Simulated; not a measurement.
# Ba: energy over two strains

How does the energy of Ba (Fm-3m, No. 225; 1 atom in the cell) change over two coordinates at once? A grid of runs gives the map.

Computed with an electronic-structure code (DFT PBEsol, scalar-relativistic, plane waves, PAW, unless a step's input says otherwise).

1 further run of the same task is left out (set aside as unsound or not needed).

## (1) The system as given

The structure is cubic, space group Fm-3m (No. 225). The conventional cell has a = 6.465 Å, b = 6.465 Å, c = 6.465 Å, α = 90.00°, β = 90.00°, γ = 90.00°.

As a file:

```
Ba
1.0
     0.00000    3.23267    3.23267
     3.23267    0.00000    3.23267
     3.23267    3.23267    0.00000
Ba
1
Direct
  0.00000 0.00000 0.00000
```

The structure comes from the Materials Project (structure only).

## (2) A first look at the start

The input, input.yaml:

```yaml
crystal:
  lattice:
    - [0.0, 3.2326650028, 3.2326650028]
    - [3.2326650028, 0.0, 3.2326650028]
    - [3.2326650028, 3.2326650028, 0.0]
  atoms:
    - { symbol: Ba, position: [0.0, 0.0, 0.0] }
basis:
  ecutwfc: 420
kpoints:
  mp_grid: { grid: [6, 6, 6] }
hamiltonian:
  xc: pbesol
  pseudopotentials: { kind: paw }
scf:
  occupations: { method: gaussian, width: 0.1 }
output:
  forces: true
  stress: true
  eigenvalues: true
```

Run with:

```console
dft run input.yaml --threads 1 --pin off --max-ram 2048MiB --backend cpu --events-out ev --progress --plain --runs-dir out
```

Log (excerpt; [...] marks lines left out):

```text
Warning: RAYON_NUM_THREADS=1 ignored (pool sized by the plan → 1); use --threads N
[...]
Pseudopotentials: kind: paw
Pseudopotential: Ba, paw, valence charge 10, recommended cutoff 420 eV (normal), Ba.paw
Functional definition: PBEsol
[...]
Crystal: 1 atoms, lattice volume = 67.563 Å³
Basis set: ecut = 420 eV, 1363 PW (Γ), exchange–correlation on 64×64×64 points (8 copies of the dense FFT grid, shifted against one another)
Bands: 9, of which v1, the nominal top of the filled ones, is band 5 counted from 1 (4 counted from 0)
Symmetry: 48 space group operations
Space group: Fm-3m (ITA 225), of the structure as read, at distance tolerance 4.1e-5 Å
k-points: 16 of 216
[...]
SCF iter   6: F=-5862.547863 eV  HF=-5862.547863 eV  |F-HF|=8.63e-10  |Δ(HF+E_count)|=   1.24e-8  Δρ=2.11e-6  dr2=4.43e-9  ethr=9.34e-10  ⟨swp⟩=3.4  Hψ=606  notcnv=0
[...]
SCF converged after 6 iterations
Free energy (F): -5862.547863 eV
[...]
E sigma→0 (E₀):  -5862.537564 eV
Entropy (-TS):   -0.020598 eV (-20.598 meV/atom)
Fermi energy:    5.337260 eV
[...]
--- Forces (eV/Å), atoms counted from 1 ---
  atom   1  Ba     0.00000000    -0.00000000     0.00000000
[...]
--- Stress (GPa, compression-positive) ---
       -1.029699      -0.000000       0.000000
       -0.000000      -1.029699       0.000000
        0.000000      -0.000000      -1.029699
  P = ⅓ Tr σ = -1.0297 GPa (-10.297 kbar)
--- Band table (eV; the first three rows and the last of 16) ---
  k-point 0: bands = ["-23.7248", "-8.6903", "-8.6903", "-8.6903", "2.4967", "6.9600", "6.9600", "6.9600", "8.4126"]
[...]
```

Run time: 1.8 s. Hardware: 1 thread of Arm Neoverse N1, shared host; peak memory 0.28 GiB.

The probe gives pressure -1.0 GPa, largest force 0.00 eV/Å, gap on this mesh none (metal). The gap decides the next run's mesh: 12×12×12 points.

## (3) The relaxation

input.yaml, as its differences from that of step 2:

```diff
@@ -10,3 +10,3 @@
 kpoints:
-  mp_grid: { grid: [6, 6, 6] }
+  mp_grid: { grid: [12, 12, 12] }
 hamiltonian:
@@ -20 +20,10 @@
   eigenvalues: true
+  write_density: true
+  write_potential: true
+  elf: true
+  volumetric_format: npy
+relax:
+  adjacent_minimum: "off"
+  f_tol: 0.005
+  max_steps: 80
+  cell: { stress_tol: 0.05 }
```

Run with:

```console
dft run input.yaml --threads 1 --pin off --max-ram 2048MiB --backend cpu --events-out ev --progress --plain --runs-dir out
```

Log:

```text
Warning: RAYON_NUM_THREADS=1 ignored (pool sized by the plan → 1); use --threads N
Engine: dft, aarch64-unknown-linux-gnu
[... 3 set-up lines as earlier in the session ...]
  exchange = pbesol_x
  correlation = pbesol_c
Crystal: 1 atoms, lattice volume = 67.563 Å³
Basis set: ecut = 420 eV, 1363 PW (Γ), exchange–correlation on 64×64×64 points (8 copies of the dense FFT grid, shifted against one another)
Bands: 9, of which v1, the nominal top of the filled ones, is band 5 counted from 1 (4 counted from 0)
[... 2 set-up lines as earlier in the session ...]
k-points: 72 of 1728
Non-local potential: Ba, projectors of the file, l = 0: 3, l = 1: 2, l = 2: 2, l = 3: 2
PAW form: soft (Blöchl's): semilocal exchange-correlation on the pseudo side does not see the compensation charge
PAW frozen core: Ba, regenerated for the run's functional, and the local potential with it (the file was generated under x = pbe(κ = 0.804, μ = 0.2195149727645171), c = pbe(β = 0.06672455060314922))
PAW one-centre angular grid: Ba, 194 points (default); XC on 64 Gauss nodes
Initial density: superposition of atomic densities (neutral atoms: chi_scale 0, normalization atom), corrected by the library's trained network
Initial wavefunctions: pseudopotential atomic-orbital guess
Functional: x = pbesol(κ = 0.804, μ = 0.12345679012345678), c = pbesol(β = 0.046)
SCF iter   1: F=—  HF=-5862.565215 eV  |F-HF|=—  |Δ(HF+E_count)|=         —  Δρ=1.53e-3  dr2=1.19e-3  ethr=1.77e-3  ⟨swp⟩=7.4  Hψ=6289  notcnv=0
preconditioner: auto → Kerker (q_TF=auto, 1.984 Å⁻¹)  [metal: Δε(μ)=0.013 eV  Ē_g=2.671 eV  σ=0.100 eV  W_gap=0.07  n_scr=14 (ndim 8)  ℏωp=6.4 eV  f_vac=0.000  D(μ)=1.70/eV (n_scr^D=14)]
SCF iter   2: F=—  HF=-5862.565256 eV  |F-HF|=—  |Δ(HF+E_count)|=   4.17e-5  Δρ=8.85e-4  dr2=4.71e-4  ethr=1.19e-5  ⟨swp⟩=2.4  Hψ=1497  notcnv=0
SCF iter   3: F=—  HF=-5862.565203 eV  |F-HF|=—  |Δ(HF+E_count)|=   5.36e-5  Δρ=1.29e-4  dr2=2.45e-5  ethr=4.71e-6  ⟨swp⟩=1.2  Hψ=668  notcnv=0
SCF iter   4: F=—  HF=-5862.565199 eV  |F-HF|=—  |Δ(HF+E_count)|=   3.21e-6  Δρ=3.61e-5  dr2=1.12e-6  ethr=2.45e-7  ⟨swp⟩=2.6  Hψ=961  notcnv=0
iter 5 did not close the SCF: its close was put off for the readings that it lacked (scf_convergence_deferred on its scf_iter line)
SCF iter   5: F=-5862.565199 eV  HF=-5862.565199 eV  |F-HF|=1.42e-8  |Δ(HF+E_count)|=   4.61e-8  Δρ=8.46e-6  dr2=5.47e-8  ethr=1.12e-8  ⟨swp⟩=2.0  Hψ=998  notcnv=0
SCF iter   6: F=-5862.565199 eV  HF=-5862.565199 eV  |F-HF|=9.21e-10  |Δ(HF+E_count)|=   1.54e-8  Δρ=1.82e-6  dr2=1.79e-9  ethr=5.47e-10  ⟨swp⟩=6.5  Hψ=3897  notcnv=0
SCF 1 converged in 6 iterations: F = -5862.565199 eV  dr2 = 1.79e-9
relax step   1: F+E_penalty+E_count = -5862.56519946 eV  Δ(F+E_penalty+E_count) = +0.000e0 eV  max|allowed force component| = 0.000e0 eV/Å  Δτ_max = 0.0000 Å  P = -1.028 GPa  Ω = 67.563 Å³  (6 SCF iters, dr2 threshold 1.00e-7 eV, accepted)
Crystal: 1 atoms, lattice volume = 65.517 Å³
Basis set: ecut = 420 eV, 1243 PW (Γ), exchange–correlation on 64×64×64 points (8 copies of the dense FFT grid, shifted against one another)
Initial density: handed on by an earlier stage of this run
Initial wavefunctions: those handed on with the density
iter 1 solved again at ethr=7.94e-7 eV; its pass at ethr=3.10e-3 eV (dr2=7.94e-5 eV) is discarded
SCF iter   1: F=—  HF=-5862.577169 eV  |F-HF|=—  |Δ(HF+E_count)|=         —  Δρ=3.72e-4  dr2=8.04e-5  ethr=7.94e-7  ⟨swp⟩=2.9  Hψ=7085  notcnv=0
preconditioner: auto → Kerker (q_TF=auto, 1.994 Å⁻¹)  [metal: Δε(μ)=0.012 eV  Ē_g=2.711 eV  σ=0.100 eV  W_gap=0.07  n_scr=14 (ndim 8)  ℏωp=6.5 eV  f_vac=0.000  D(μ)=1.61/eV (n_scr^D=14)]
SCF iter   2: F=—  HF=-5862.577170 eV  |F-HF|=—  |Δ(HF+E_count)|=   1.07e-6  Δρ=2.17e-4  dr2=2.80e-5  ethr=7.94e-7  ⟨swp⟩=1.0  Hψ=648  notcnv=0
SCF iter   3: F=—  HF=-5862.577174 eV  |F-HF|=—  |Δ(HF+E_count)|=   3.59e-6  Δρ=2.11e-5  dr2=3.14e-7  ethr=2.80e-7  ⟨swp⟩=3.0  Hψ=1019  notcnv=0
SCF iter   4: F=-5862.577174 eV  HF=-5862.577174 eV  |F-HF|=3.52e-9  |Δ(HF+E_count)|=   2.29e-7  Δρ=4.62e-6  dr2=2.51e-8  ethr=1.00e-9  ⟨swp⟩=10.0  Hψ=5634  notcnv=0
SCF 2 converged in 4 iterations: F = -5862.577174 eV  dr2 = 2.51e-8
relax step   2: F+E_penalty+E_count = -5862.57717427 eV  Δ(F+E_penalty+E_count) = -1.197e-2 eV  max|allowed force component| = 0.000e0 eV/Å  Δτ_max = 0.0000 Å  P = -0.840 GPa  Ω = 65.517 Å³  energy of the carried Pulay correction = +1.126e-5 eV  (4 SCF iters, dr2 threshold 1.00e-7 eV, accepted)
Crystal: 1 atoms, lattice volume = 57.709 Å³
Basis set: ecut = 420 eV, 1139 PW (Γ), exchange–correlation on 64×64×64 points (8 copies of the dense FFT grid, shifted against one another)
iter 1 solved again at ethr=1.75e-5 eV; its pass at ethr=3.10e-3 eV (dr2=1.75e-3 eV) is discarded
SCF iter   1: F=—  HF=-5862.596482 eV  |F-HF|=—  |Δ(HF+E_count)|=         —  Δρ=1.83e-3  dr2=1.83e-3  ethr=1.75e-5  ⟨swp⟩=1.9  Hψ=7226  notcnv=0
preconditioner: auto → none  [metal: Δε(μ)=0.015 eV  Ē_g=2.888 eV  σ=0.100 eV  W_gap=0.08  n_scr=8 (ndim 8)  ℏωp=6.9 eV  f_vac=0.000  D(μ)=1.69/eV (n_scr^D=14)]
SCF iter   2: F=—  HF=-5862.596171 eV  |F-HF|=—  |Δ(HF+E_count)|=   3.11e-4  Δρ=6.74e-4  dr2=1.86e-4  ethr=1.75e-5  ⟨swp⟩=2.4  Hψ=1078  notcnv=0
SCF iter   3: F=—  HF=-5862.596235 eV  |F-HF|=—  |Δ(HF+E_count)|=   6.43e-5  Δρ=1.59e-4  dr2=9.23e-6  ethr=1.86e-6  ⟨swp⟩=2.6  Hψ=994  notcnv=0
SCF iter   4: F=—  HF=-5862.596244 eV  |F-HF|=—  |Δ(HF+E_count)|=   8.76e-6  Δρ=4.92e-6  dr2=1.14e-8  ethr=1.00e-9  ⟨swp⟩=9.2  Hψ=6132  notcnv=0
SCF iter   5: F=-5862.596244 eV  HF=-5862.596244 eV  |F-HF|=6.82e-11  |Δ(HF+E_count)|=   1.10e-8  Δρ=3.28e-7  dr2=2.38e-11  ethr=1.14e-10  ⟨swp⟩=5.0  Hψ=3399  notcnv=0
SCF 3 converged in 5 iterations: F = -5862.596244 eV  dr2 = 2.38e-11
relax step   3: F+E_penalty+E_count = -5862.59624371 eV  Δ(F+E_penalty+E_count) = -1.907e-2 eV  max|allowed force component| = 0.000e0 eV/Å  Δτ_max = 0.0000 Å  P = +0.110 GPa  Ω = 57.709 Å³  energy of the carried Pulay correction = +5.763e-5 eV  (5 SCF iters, dr2 threshold 1.00e-7 eV, accepted)
Crystal: 1 atoms, lattice volume = 58.519 Å³
iter 1 solved again at ethr=8.28e-8 eV; its pass at ethr=3.10e-3 eV (dr2=8.28e-6 eV) is discarded
SCF iter   1: F=—  HF=-5862.596521 eV  |F-HF|=—  |Δ(HF+E_count)|=         —  Δρ=2.34e-4  dr2=3.36e-5  ethr=8.28e-8  ⟨swp⟩=3.0  Hψ=7165  notcnv=0
eigensolver tolerance schedule calibrated: the retry pair's looser diagonalisation under-reported the residual by θ = 0.75 (0.16/decade); ethr = c·dr2/N_el runs at the constant in force after the calibration composes with the one it found (an armed cap, an earlier calibration), c = 3.7e-2
preconditioner: auto → none  [metal: Δε(μ)=0.012 eV  Ē_g=2.857 eV  σ=0.100 eV  W_gap=0.07  n_scr=8 (ndim 8)  ℏωp=6.9 eV  f_vac=0.000  D(μ)=1.68/eV (n_scr^D=14)]
SCF iter   2: F=—  HF=-5862.596513 eV  |F-HF|=—  |Δ(HF+E_count)|=   7.77e-6  Δρ=8.15e-5  dr2=2.93e-6  ethr=8.28e-8  ⟨swp⟩=2.0  Hψ=1016  notcnv=0
SCF iter   3: F=—  HF=-5862.596514 eV  |F-HF|=—  |Δ(HF+E_count)|=   7.92e-7  Δρ=2.02e-5  dr2=1.49e-7  ethr=1.08e-8  ⟨swp⟩=2.0  Hψ=978  notcnv=0
SCF iter   4: F=-5862.596514 eV  HF=-5862.596514 eV  |F-HF|=2.60e-10  |Δ(HF+E_count)|=   1.43e-7  Δρ=7.63e-7  dr2=2.89e-10  ethr=1.12e-10  ⟨swp⟩=9.3  Hψ=4978  notcnv=0
SCF 4 converged in 4 iterations: F = -5862.596514 eV  dr2 = 2.89e-10
relax step   4: F+E_penalty+E_count = -5862.59651381 eV  Δ(F+E_penalty+E_count) = -2.701e-4 eV  max|allowed force component| = 0.000e0 eV/Å  Δτ_max = 0.0000 Å  P = -0.001 GPa  Ω = 58.519 Å³  energy of the carried Pulay correction = +5.256e-5 eV  (4 SCF iters, dr2 threshold 3.05e-8 eV, accepted)
Basis set: ecut = 420 eV, 1139 PW (Γ), exchange–correlation on 60×60×60 points (8 copies of the dense FFT grid, shifted against one another)
Initial wavefunctions: pseudopotential atomic-orbital guess (no wavefunctions were taken with the density)
iter 1 solved again at ethr=3.31e-8 eV; its pass at ethr=3.10e-3 eV (dr2=3.31e-6 eV) is discarded
SCF iter   1: F=—  HF=-5862.596474 eV  |F-HF|=—  |Δ(HF+E_count)|=         —  Δρ=1.96e-5  dr2=2.05e-8  ethr=3.31e-8  ⟨swp⟩=3.1  Hψ=8261  notcnv=0
preconditioner: auto → none  [metal: Δε(μ)=0.012 eV  Ē_g=2.858 eV  σ=0.100 eV  W_gap=0.07  n_scr=8 (ndim 8)  ℏωp=6.9 eV  f_vac=0.000  D(μ)=1.67/eV (n_scr^D=14)]
SCF iter   2: F=—  HF=-5862.596474 eV  |F-HF|=—  |Δ(HF+E_count)|=   1.59e-7  Δρ=9.83e-6  dr2=5.11e-9  ethr=2.05e-10  ⟨swp⟩=2.6  Hψ=1021  notcnv=0
SCF iter   3: F=—  HF=-5862.596474 eV  |F-HF|=—  |Δ(HF+E_count)|=   2.31e-8  Δρ=2.56e-7  dr2=2.96e-11  ethr=5.11e-11  ⟨swp⟩=2.0  Hψ=1014  notcnv=0
SCF iter   4: F=-5862.596474 eV  HF=-5862.596474 eV  |F-HF|=2.73e-12  |Δ(HF+E_count)|=  7.28e-12  Δρ=9.40e-8  dr2=1.36e-12  ethr=1.00e-12  ⟨swp⟩=6.6  Hψ=3463  notcnv=0
SCF 5 converged in 4 iterations: F = -5862.596474 eV  dr2 = 1.36e-12
relax step   5: F+E_penalty+E_count = -5862.59647426 eV  Δ(F+E_penalty+E_count) = +3.955e-5 eV  max|allowed force component| = 0.000e0 eV/Å  Δτ_max = 0.0000 Å  P = -0.001 GPa  Ω = 58.519 Å³  stress off target by 1.29e-3 GPa  SCF on the basis re-selected at this cell (its energy is not comparable with the rows above)  (4 SCF iters)
basis re-selected at this cell: Δ(F+E_penalty+E_count) = +3.955e-5 eV, ΔP = -0.000 GPa vs the last step (what re-selecting the basis moved, of the pressure what is left beyond the Pulay correction that the steps carried, after the strain that the cell walked since its last selection, with what the two solves' SCF thresholds leave and, on support functions, any second-order correction that the steps lacked; it is no measure of the basis error at this ecutwfc). The dense FFT grid was sized anew with the basis: this SCF ran on 30×30×30 points, the steps before it on 32×32×32, so part of this shift can come from that change (see relax.cell in the input reference). This SCF's stress stands 1.29e-3 GPa from its target on what of the cell is left free (relax.cell.stress_tol is 5.00e-2 GPa) and its largest allowed force component is 0.00e0 eV/Å (relax.f_tol is 5.00e-3 eV/Å): within both
SCF converged after 4 iterations
Free energy (F): -5862.596474 eV
Harris-Foulkes:  -5862.596474 eV  (|F-HF|=2.73e-12)
Internal energy: -5862.588104 eV  (E = F + TS)
E sigma→0 (E₀):  -5862.592289 eV
Entropy (-TS):   -0.008370 eV (-8.370 meV/atom)
Fermi energy:    6.323401 eV
--- Per-component energies (eV) ---
  E_band       = -78.907038
  E_kinetic    = 166.889509
  E_local      = -359.733078  (includes V_loc(G=0)·N_el)
  E_nonlocal   = 58.578361
  E_hartree    = 112.964790
  E_xc         = -165.284347
  E_vxc        = -133.564027  (∫ρ·V_xc dr)
  E_paw        = -5140.526844  (= ΣΔE_a)
  E_vpaw       = -37.007369  (= ΣTr[D̂ρ^β])
  E_aug_tail   = -0.000002  (compensation charges beyond the density's cutoff)
  E_ewald      = -535.627927
  E_core_change = 0.151433  (= ΣΔE_core)
  E_smearing   = -0.008370  (= −TS)
  E_closure    = -0.000000  (closes the sum)
  Σ components = -5862.596474   (vs F -5862.596474, Δ=0.00e0)
--- Forces (eV/Å), atoms counted from 1 ---
  atom   1  Ba     0.00000000     0.00000000     0.00000000
  max |Σ_I F_I| component: 3.70e-32 eV/Å
--- Stress (GPa, compression-positive) ---
       -0.001293      -0.000000      -0.000000
       -0.000000      -0.001293      -0.000000
       -0.000000       0.000000      -0.001293
  P = ⅓ Tr σ = -0.0013 GPa (-0.013 kbar)
--- Band table (eV; the first three rows and the last of 72) ---
  k-point 0: bands = ["-22.4151", "-7.2987", "-7.2987", "-7.2987", "3.4944", "8.1728", "8.1728", "8.1728", "9.8912"]
  k-point 1: bands = ["-22.4114", "-7.3416", "-7.3039", "-7.3039", "3.6295", "7.9887", "8.2328", "8.2328", "9.7765"]
  k-point 2: bands = ["-22.4012", "-7.4561", "-7.3182", "-7.3182", "4.0035", "7.6246", "8.3505", "8.3505", "9.6130"]
  k-point 71: bands = ["-22.3408", "-7.6841", "-7.6841", "-7.5189", "6.2267", "7.0941", "7.0941", "8.5766", "11.6348"]
--- Relaxed structure (4 steps of the walk, 4 accepted, 1 SCFs on fresh bases) ---
  F+E_penalty+E_count = -5862.59647426 eV   max|allowed force component| = 0.000e0 eV/Å   (the final SCF, on the basis selected at the relaxed cell)
  cell:  # Å, volume = 58.5187 Å³
    - [-4.235528002344459e-34, 3.0814481989937827, 3.0814481989937827]
    - [3.0814481989937827, -6.273676815502694e-34, 3.0814481989937827]
    - [3.0814481989937827, 3.0814481989937827, -3.7578368742604974e-34]
  atoms:
    - { symbol: Ba, position: [0.0, 0.0, 0.0] }
```

It took 30 s on 1 thread of Arm Neoverse N1, shared host; peak memory 0.36 GiB.

Step by step:

| step | E - E(step 1) (eV/cell) | largest force component (eV/Å) | pressure (GPa) | volume (Å³) |
| --- | --- | --- | --- | --- |
| 1 | 0.0000 | 0.0000 | -1.03 | 67.56 |
| 2 | -0.0120 | 0.0000 | -0.84 | 65.52 |
| 3 | -0.0310 | 0.0000 | 0.11 | 57.71 |
| 4 | -0.0313 | 0.0000 | 0.00 | 58.52 |
| 5 | -0.0313 | 0.0000 | 0.00 | 58.52 |

Step 1 is the start. Step 5 repeats the geometry before it on a plane-wave basis chosen anew for that cell, so its energy need not be comparable with the rows above.

Lengths and angles in the start's conventional setting:

|  | before | after | change |
| --- | --- | --- | --- |
| a (Å) | 6.465 | 6.163 | -4.7 % |
| b (Å) | 6.465 | 6.163 | -4.7 % |
| c (Å) | 6.465 | 6.163 | -4.7 % |
| volume (Å³/atom) | 67.56 | 58.52 | -13.4 % |
| shortest distance (Å) | 4.572 | 4.358 | -4.7 % |
| space group (0.01 Å) | Fm-3m | Fm-3m | same |

Forces and stress were held to the start's 48 operations: a distortion of lower symmetry was not tested.

The maps below are laid out on this run's own conventional cell (a, b, c = 6.163, 6.163, 6.163 Å).

Density in a lattice plane of the grid's cell (edges 6.16 and 6.16 Å, at 0.000 of the third edge), which holds Ba.

Ten even steps from '0' (0.04 e/Å³) to '9' (1.35 e/Å³):
```
469841000000000000014896
998520000000000000002589
664210000000000000001246
221000000000000000000012
000000000000000000000000
000000000012221000000000
000000001246664210000000
000000002589998520000000
000000014896469841000000
000000015983138951000000
000000014896469841000000
000000002589998520000000
000000001246664210000000
000000000012221000000000
000000000000000000000000
221000000000000000000012
664210000000000000001246
998520000000000000002589
469841000000000000014896
138951000000000000015983
```
Columns run along the first of these edges and rows up along the second, over one cell in 24 and 20 even steps from the bottom left corner. Atoms in the plane (fractional): Ba at (0.00, 0.00), Ba at (0.50, 0.50).

ELF in the same plane.

Values, 12 rows by 12 columns:
```
0.51 0.82 0.71 0.13 0.26 0.51 0.55 0.51 0.26 0.13 0.71 0.82
0.82 0.71 0.28 0.10 0.24 0.26 0.23 0.26 0.24 0.11 0.28 0.71
0.19 0.13 0.10 0.14 0.10 0.13 0.19 0.13 0.11 0.14 0.11 0.13
0.23 0.26 0.24 0.10 0.28 0.71 0.82 0.71 0.28 0.11 0.24 0.26
0.55 0.51 0.26 0.13 0.71 0.82 0.51 0.82 0.71 0.13 0.26 0.51
0.62 0.55 0.23 0.19 0.82 0.51 0.04 0.51 0.82 0.19 0.23 0.55
0.55 0.51 0.26 0.13 0.71 0.82 0.51 0.82 0.71 0.13 0.26 0.51
0.23 0.26 0.24 0.11 0.28 0.71 0.82 0.71 0.28 0.10 0.24 0.26
0.19 0.13 0.11 0.14 0.11 0.13 0.19 0.13 0.10 0.14 0.10 0.13
0.82 0.71 0.28 0.11 0.24 0.26 0.23 0.26 0.24 0.10 0.28 0.71
0.51 0.82 0.71 0.13 0.26 0.51 0.55 0.51 0.26 0.13 0.71 0.82
0.04 0.51 0.82 0.19 0.23 0.55 0.62 0.55 0.23 0.19 0.82 0.51
```
Columns run along the first of these edges and rows up along the second, over one cell in 12 and 12 even steps from the bottom left corner. Atoms in the plane (fractional): Ba at (0.00, 0.00), Ba at (0.50, 0.50).

Both are smooth fields of the valence electrons: close to the nuclei they are not physical.

Maxima of ELF outside the ion cores: 0.62 between the atoms, 3.1 Å from Ba.

[end of part 1 of 3]
